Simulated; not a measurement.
# GdScOs3: a trial structure relaxed, part 2 of 2

The task: take a trial cell of GdScOs3 to zero force and stress.

DFT PBE, scalar-relativistic, plane waves, PAW. Earlier steps stand in the parts before.

## 4. Relaxation on the finer mesh

The end of the coarse run is made exact in the group found at a tolerance of 0.06 Å and reduced to its primitive cell.

Input file input.yaml:

```yaml
crystal:
  lattice:
    - [4.6957109709, 0.0, 0.0]
    - [0.0, 4.6957109709, 0.0]
    - [0.0, 0.0, 4.6957109709]
  atoms:
    - { symbol: Gd, position: [0.0, 0.0, 0.0], spin: 7.68 }
    - { symbol: Sc, position: [0.5, 0.5, 0.5] }
    - { symbol: Os, position: [0.5, 0.0, 0.5], spin: -0.17 }
    - { symbol: Os, position: [0.5, 0.5, 0.0], spin: -0.17 }
    - { symbol: Os, position: [0.0, 0.5, 0.5], spin: -0.17 }
basis:
  ecutwfc: 420
kpoints:
  mp_grid: { grid: [8, 8, 8] }
hamiltonian:
  xc: pbe
scf:
  occupations: { method: gaussian, width: 0.1 }
output:
  forces: true
  stress: true
  eigenvalues: true
  populations: true
magnetization:
  spin_polarized: true
relax:
  adjacent_minimum: "off"
  f_tol: 0.01
  max_steps: 80
  cell: { stress_tol: 0.05 }
```

Command:

```sh
$ dft run input.yaml --threads 1 --pin off --max-ram 2560MiB --backend cpu --events-out ev --progress --plain --runs-dir out
```

Standard output (excerpt; [...] marks lines left out):

```text
Warning: RAYON_NUM_THREADS=1 ignored (pool sized by the plan → 1); use --threads N
Gd: projections on atomic orbitals take those of the free atom [Kr 4d10] 4f7 5s2 5p6 5d1 6s2, of charge +0.00 (hamiltonian.pseudopotentials.projection_atoms); the dataset's partial waves leave at most 2.5e-4 of an orbital's norm unspanned inside its sphere
[...]
Pseudopotentials: kind: paw
Pseudopotential: Gd, paw, valence charge 18, recommended cutoff 420 eV (normal), Gd.paw
Pseudopotential: Sc, paw, valence charge 11, recommended cutoff 420 eV (normal), Sc.paw
Pseudopotential: Os, paw, valence charge 16, recommended cutoff 420 eV (normal), Os.paw
Functional definition: PBE
[...]
Crystal: 5 atoms, lattice volume = 103.539 Å³
Basis set: ecut = 420 eV, 2007 PW (Γ), exchange–correlation on 64×64×64 points (8 copies of the dense FFT grid, shifted against one another)
[...]
--- Relaxed structure (3 steps of the walk, 3 accepted, 1 SCFs on fresh bases) ---
  F+E_penalty+E_count = -45614.94624344 eV   max|allowed force component| = 2.516e-29 eV/Å   (the final SCF, on the basis selected at the relaxed cell)
  cell:  # Å, volume = 103.8174 Å³
    - [4.699915027510713, -1.2839532962581572e-34, -1.2839532962581572e-34]
    - [-1.2839532962581572e-34, 4.699915027510713, 0.0]
    - [-6.419766481290786e-35, 0.0, 4.699915027510713]
  atoms:
    - { symbol: Gd, position: [-1.2090780325077606e-35, -6.074762641140828e-37, 3.1241636437660666e-37] }
    - { symbol: Sc, position: [0.5, 0.5, 0.5] }
    - { symbol: Os, position: [0.5, -1.3351126683889757e-37, 0.5] }
    - { symbol: Os, position: [0.5, 0.5, -2.2162870295784984e-37] }
    - { symbol: Os, position: [1.5807733993211207e-36, 0.5, 0.5] }
--- Löwdin populations: 5 sites ---
  site symbol       q [e]    m [muB]
     0     Gd     17.8026     7.0702
     1     Sc     11.1625     0.0110
     2     Os     15.8768    -0.1648
     3     Os     15.8768    -0.1648
     4     Os     15.8768    -0.1648
  spilling = 0.005251 (of n_electrons = 77.000000)
```

Run time: 2.6 min. Hardware: 1 thread of Intel Xeon Platinum 8259CL at 2.50GHz (Skylake/Cascade Lake), shared host; peak memory 0.69 GiB.

Relaxation path:

| step | E - E(step 1) (eV/cell) | largest force component (eV/Å) | pressure (GPa) | volume (Å³) |
| --- | --- | --- | --- | --- |
| 1 | 0.0000 | 0.0000 | 0.30 | 103.54 |
| 2 | -0.0001 | 0.0000 | -0.07 | 103.88 |
| 3 | -0.0002 | 0.0000 | 0.00 | 103.82 |
| 4 | -0.0003 | 0.0000 | 0.00 | 103.82 |

Step 1 is the start. Step 4 repeats the geometry before it on a plane-wave basis chosen anew for that cell, so its energy need not be comparable with the rows above.

|  | before | after | change |
| --- | --- | --- | --- |
| a (Å) | 4.696 | 4.700 | +0.1 % |
| b (Å) | 4.696 | 4.700 | +0.1 % |
| c (Å) | 4.696 | 4.700 | +0.1 % |
| volume (Å³/atom) | 20.71 | 20.76 | +0.3 % |
| shortest distance (Å) | 2.348 | 2.350 | +0.1 % |
| space group (0.01 Å) | Pm-3m | Pm-3m | same |

The run keeps the 48 symmetry operations of the start, so it could not have lowered the symmetry.

By site:

```
atom  moment in the atom's sphere (μB)  Löwdin electrons
 Gd1                              6.98             17.80
 Sc2                              0.00             11.16
 Os3                             -0.12             15.88
 Os4                             -0.12             15.88
 Os5                             -0.12             15.88
```

The Löwdin counts miss 0.40 of the 77 electrons, which the atomic orbitals do not span, so they are no charges.

## 5. Summary of results

What follows sums up all 2 parts. Changes of volume or cell count from the first structure of part 1.

| quantity | value |
| --- | --- |
| symmetry at the end (tolerance 0.05 Å) | space group Pm-3m (No. 221) |
| conventional cell | a = 4.700 Å, b = 4.700 Å, c = 4.700 Å, α = 90.00°, β = 90.00°, γ = 90.00° |
| volume | 20.76 Å³/atom |
| energy over the elements | +1.35 eV/atom |
| gap on the mesh | none (metal) |
| total moment | 6.60 μB/cell |

The space group Pm-3m (No. 221) is kept, and the volume per atom grows by 37.3 % from the first guess. With a positive formation energy it can't be a ground state. No finished test with a distortion of lower symmetry is shown, so the end may be a saddle point. Spin-orbit coupling is left out for Gd, Os. The open f shell has no Hubbard U here, which places its levels poorly. Other magnetic orders were not searched.
